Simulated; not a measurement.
# Na2S (Fm-3m): relaxation of the ions in Python

Where do the atoms of Na2S (Fm-3m) settle in the given cell? Wanted for Na2S (Fm-3m): a relaxation of the ions.

Program: an electronic-structure code through its Python package. Level of theory: DFT PBE, plane waves, PAW. These are calculated values, not measurements.

### Step 1. The structure

It takes space group Fm-3m (No. 225, cubic). The conventional cell has a = 6.547 Å, b = 6.547 Å, c = 6.547 Å, α = 90.00°, β = 90.00°, γ = 90.00°. Na (site symmetry -43m) has 4 S at 2.83 Å as nearest neighbours. Around S (site symmetry m-3m) lie 8 Na at 2.83 Å.

The script holds or builds the structure itself.

### Step 2. The script

File relax_na2s.py:

```python
# -*- coding: utf-8 -*-
'''Geometry optimisation of Na2S from a disturbed start.'''

from collections import Counter
import warnings

import dft as az
from ase import Atoms
from ase.io import write
from ase.neighborlist import neighbor_list
import numpy as np

warnings.simplefilter('ignore', az.DeckWarning)

lattice = az.Lattice.of(
    (0.0, 3.2735, 3.2735),
    (3.2735, 0.0, 3.2735),
    (3.2735, 3.2735, 0.0),
)
sites = [
    ('Na', (0.25, 0.25, 0.25)),
    ('Na', (0.75, 0.75, 0.75)),
    ('S', (0.0, 0.0, 0.0)),
]
xtal = az.Crystal(lattice=lattice)
for symbol, position in sites:
    xtal = xtal.atom(symbol, position)

setup = (
    xtal.calculation()
    .kpoints(4, 4, 4, center='gamma')
    .basis(420)
    .functional('PBE')
    .occupations(az.OccupationsMethod.FIXED)
    .relax(force_tolerance=0.005, random_displacement=True, displacement_amplitude=0.05, displacement_seed=215)
    .density_of_states(energy_step=0.1, projected=True)  # states per eV and cell
)
steps = []


def collect(event):
    if event['event'] == 'relax_step':
        steps.append(event['data'])


outcome = setup.session().plan().execute(on_event=collect)
data = outcome.report
for s in steps:
    flag = '' if s['accepted'] else '  (rejected)'
    print('step %2d  E = %.5f eV  largest force component = %.4f eV/A%s' % (s['step'], s['lagrangian_ev'], s['allowed_force_max_ev_ang'], flag))

first, last = steps[0], steps[-1]
symbols = [site.symbol for site in outcome.lattice.sites]
print(f'energy gained {first["lagrangian_ev"] - last["lagrangian_ev"]:.4f} eV in {len(steps) - 1} steps')

print('atom   start x y z (A)              end x y z (A)')
for symbol, a, b in zip(symbols, first['positions_ang'], last['positions_ang']):
    print(f'{symbol:3s}', ' '.join(f'{v:8.4f}' for v in a), '  ', ' '.join(f'{v:8.4f}' for v in b))

print('relaxed fractional positions')
for site in outcome.lattice.sites:
    print(f'  {site.symbol:2s}', ' '.join(f'{v % 1:8.5f}' for v in np.round(site.position_frac, 5)))

final = Atoms(symbols, positions=last['positions_ang'], cell=outcome.lattice.cell_ang, pbc=True)
i, j, d = neighbor_list('ijd', final, 4.5)
print('neighbours within 1.15 times the shortest distance of each atom (A)')
for atom in range(len(final)):
    near = [m for m in np.argsort(d) if i[m] == atom]
    shell = [m for m in near if d[m] < 1.15 * d[near[0]]]
    print(f'{symbols[atom]}{atom} ({len(shell)}):', ', '.join(f'{symbols[j[m]]} {d[m]:.3f}' for m in shell))

relaxed = Atoms(symbols, positions=[site.position_ang for site in outcome.lattice.sites], cell=outcome.lattice.cell_ang, pbc=True)
write('relaxed.vasp', relaxed, format='vasp')

print('%-22s %14.5f eV' % ('F = E - TS', data['free_energy_ev']))
print('%-22s %14.5f eV' % ('E', data['internal_energy_ev']))
print('%-22s %14.5f eV' % ('Harris-Foulkes', data['harris_foulkes_ev']))
print('%-22s %14.5f eV' % ('Fermi level', data['fermi_energy_ev']))

dos = outcome.density_of_states()
energy = np.asarray(dos.energies_ev) - dos.fermi_ev
projected = outcome.projected_density_of_states()
# electrons in each projected shell, from the curves below the Fermi level
step = energy[1] - energy[0]
for index, site in enumerate(projected.sites):
    for shell in site.shells:
        curve = sum(np.sum(part.g_bin_mean_per_ev, axis=0) for part in shell.curves)
        print(f'site {index} {site.species:2s} {shell.label:3s} filled {curve[energy <= 0].sum() * step:7.3f}  at E_F {np.interp(0, energy, curve):7.3f} /eV')

told = Counter((n['data']['severity'], n['data']['kind']) for n in outcome.notices if n['event'] == 'notice')
for (severity, kind), count in sorted(told.items()):
    print(f'{severity:8s} {kind} x{count}')
```

### Step 3. The input behind the calls

The package turns the script's settings into the engine's input:

```yaml
crystal:
  lattice:
    - [0.0, 3.2735, 3.2735]
    - [3.2735, 0.0, 3.2735]
    - [3.2735, 3.2735, 0.0]
  atoms:
    - { symbol: Na, position: [0.25, 0.25, 0.25] }
    - { symbol: Na, position: [0.75, 0.75, 0.75] }
    - { symbol: S, position: [0.0, 0.0, 0.0] }
basis:
  ecutwfc: 420.0
kpoints:
  mp_grid:
    grid: [4, 4, 4]
    shift: [0.0, 0.0, 0.0]
hamiltonian:
  xc: pbe
scf:
  occupations:
    method: fixed
relax:
  f_tol: 0.005
  random_displacement:
    amplitude: 0.05
    seed: 215
output:
  dos:
    de: 0.1
    projected: true
```

### Step 4. Running it

Command:

```sh
$ python relax_na2s.py
```

Standard output:

```text
step  1  E = -3878.12720 eV  largest force component = 0.1565 eV/A
step  2  E = -3878.13723 eV  largest force component = 0.0652 eV/A
step  3  E = -3878.13870 eV  largest force component = 0.0013 eV/A
step  4  E = -3878.13870 eV  largest force component = 0.0014 eV/A
energy gained 0.0115 eV in 3 steps
atom   start x y z (A)              end x y z (A)
Na    1.5876   1.6369   1.6459      1.6227   1.6305   1.6510
Na    4.9252   4.8631   4.9031      4.8967   4.9035   4.9242
S    -0.0070   0.0280   0.0408     -0.0137  -0.0060   0.0146
relaxed fractional positions
  Na  0.25335  0.25099  0.24473
  Na  0.75317  0.75110  0.74477
  S   0.00341  0.00104  0.99476
neighbours within 1.15 times the shortest distance of each atom (A)
Na0 (4): S 2.834, S 2.835, S 2.835, S 2.835
Na1 (4): S 2.834, S 2.835, S 2.835, S 2.836
S2 (8): Na 2.834, Na 2.834, Na 2.835, Na 2.835, Na 2.835, Na 2.835, Na 2.835, Na 2.836
F = E - TS                -3878.13870 eV
E                         -3878.13870 eV
Harris-Foulkes            -3878.13870 eV
Fermi level                   2.02228 eV
site 0 Na 2S  filled   1.987  at E_F   0.000 /eV
site 0 Na 3S  filled   0.383  at E_F   0.000 /eV
site 0 Na 2P  filled   5.998  at E_F   0.000 /eV
site 1 Na 2S  filled   1.987  at E_F   0.000 /eV
site 1 Na 3S  filled   0.383  at E_F   0.000 /eV
site 1 Na 2P  filled   5.998  at E_F   0.000 /eV
site 2 S  3S  filled   1.811  at E_F   0.000 /eV
site 2 S  3P  filled   5.366  at E_F   0.485 /eV
audit    band_cg_iterations x4
audit    diagonalisation_after_scf x1
audit    displaced_walk_ended_near_start_symmetry x1
audit    preconditioner_resolved x4
```

Run time: 12 s. Hardware: 1 thread of Arm Neoverse V1, shared host; peak memory 0.46 GiB.

relaxed.vasp, as written:

```text
Na S
 1.0000000000000000
     0.0000000000000000    3.2734999999999999    3.2734999999999999
     3.2734999999999999    0.0000000000000000    3.2734999999999999
     3.2734999999999999    3.2734999999999999    0.0000000000000000
 Na  S
   2   1
Cartesian
  1.6227365005052923  1.6304819165875826  1.6509586035671628
  4.8967333679072524  4.9035032148406001  4.9242371209727418
 -0.0137429037701744 -0.0059809669576321  0.0145623862695767
```

### Step 5. The run's own record

The report of the run holds:

```tsv
item	value
SCF cycles in all	18
k-points solved	36
plane waves	1363
bands	16
valence electrons	24
free energy (eV)	-3878.13870
Fermi level (eV)	2.022
lowest empty less highest filled level on the mesh, by band count (eV)	2.476
```

### Step 6. Path of the relaxation

Relaxation path:

| step | energy from step 1 (eV/cell) | largest force component (eV/Å) |
| --- | --- | --- |
| 1 | 0.0000 | 0.1565 |
| 2 | -0.0100 | 0.0652 |
| 3 | -0.0115 | 0.0013 |
| 4 | -0.0115 | 0.0014 |

Step 1 is the start.

### Step 7. The density of states that the run wrote

From dos.tsv among the run's results, states per cell in windows of 2 eV from the Fermi level (on a coarse mesh the curve is spiky, and it ends where the bands solved end):

```tsv
from	to	states
-10	-8	1.72
-8	-6	0.00
-6	-4	0.00
-4	-2	0.00
-2	0	6.00
0	2	0.00
2	4	0.18
4	6	1.83
6	8	5.34
```

### Step 8. Summary of results

```
                    quantity                               value
                 free energy  -3878.1387 eV (-1292.7129 eV/atom)
     moves of the relaxation                                   2
               energy gained                        3.8 meV/atom
last largest force component                         0.0014 eV/Å
```

**Reading.** After 2 moves the largest shift is 0.054 Å, of atom 2 (Na). The script had first distorted the structure, so the gain undoes that, in part or whole. Within 0.02 Å the atoms end in space group Fm-3m, from P1 at the start. Notes:
- The zero of the levels is a convention of the potentials, so an absolute Fermi energy is no work function.
- Projections exist only for the shells that the potentials hold, some of them semicore, and samples at single energies can miss narrow peaks.
- Energies along a relaxation are free energies. A last row that repeats the one before re-solves the same geometry more tightly.
- The first row is the displaced cell, and groups found at tight tolerances show what the force threshold leaves of the kick.
- The crystal has a gap of about 2.48 eV on the mesh; bins of finite width blur the band edges.
- The computed bands are complete only to about 7.1 eV above the Fermi level; beyond that the density of states is undercounted.
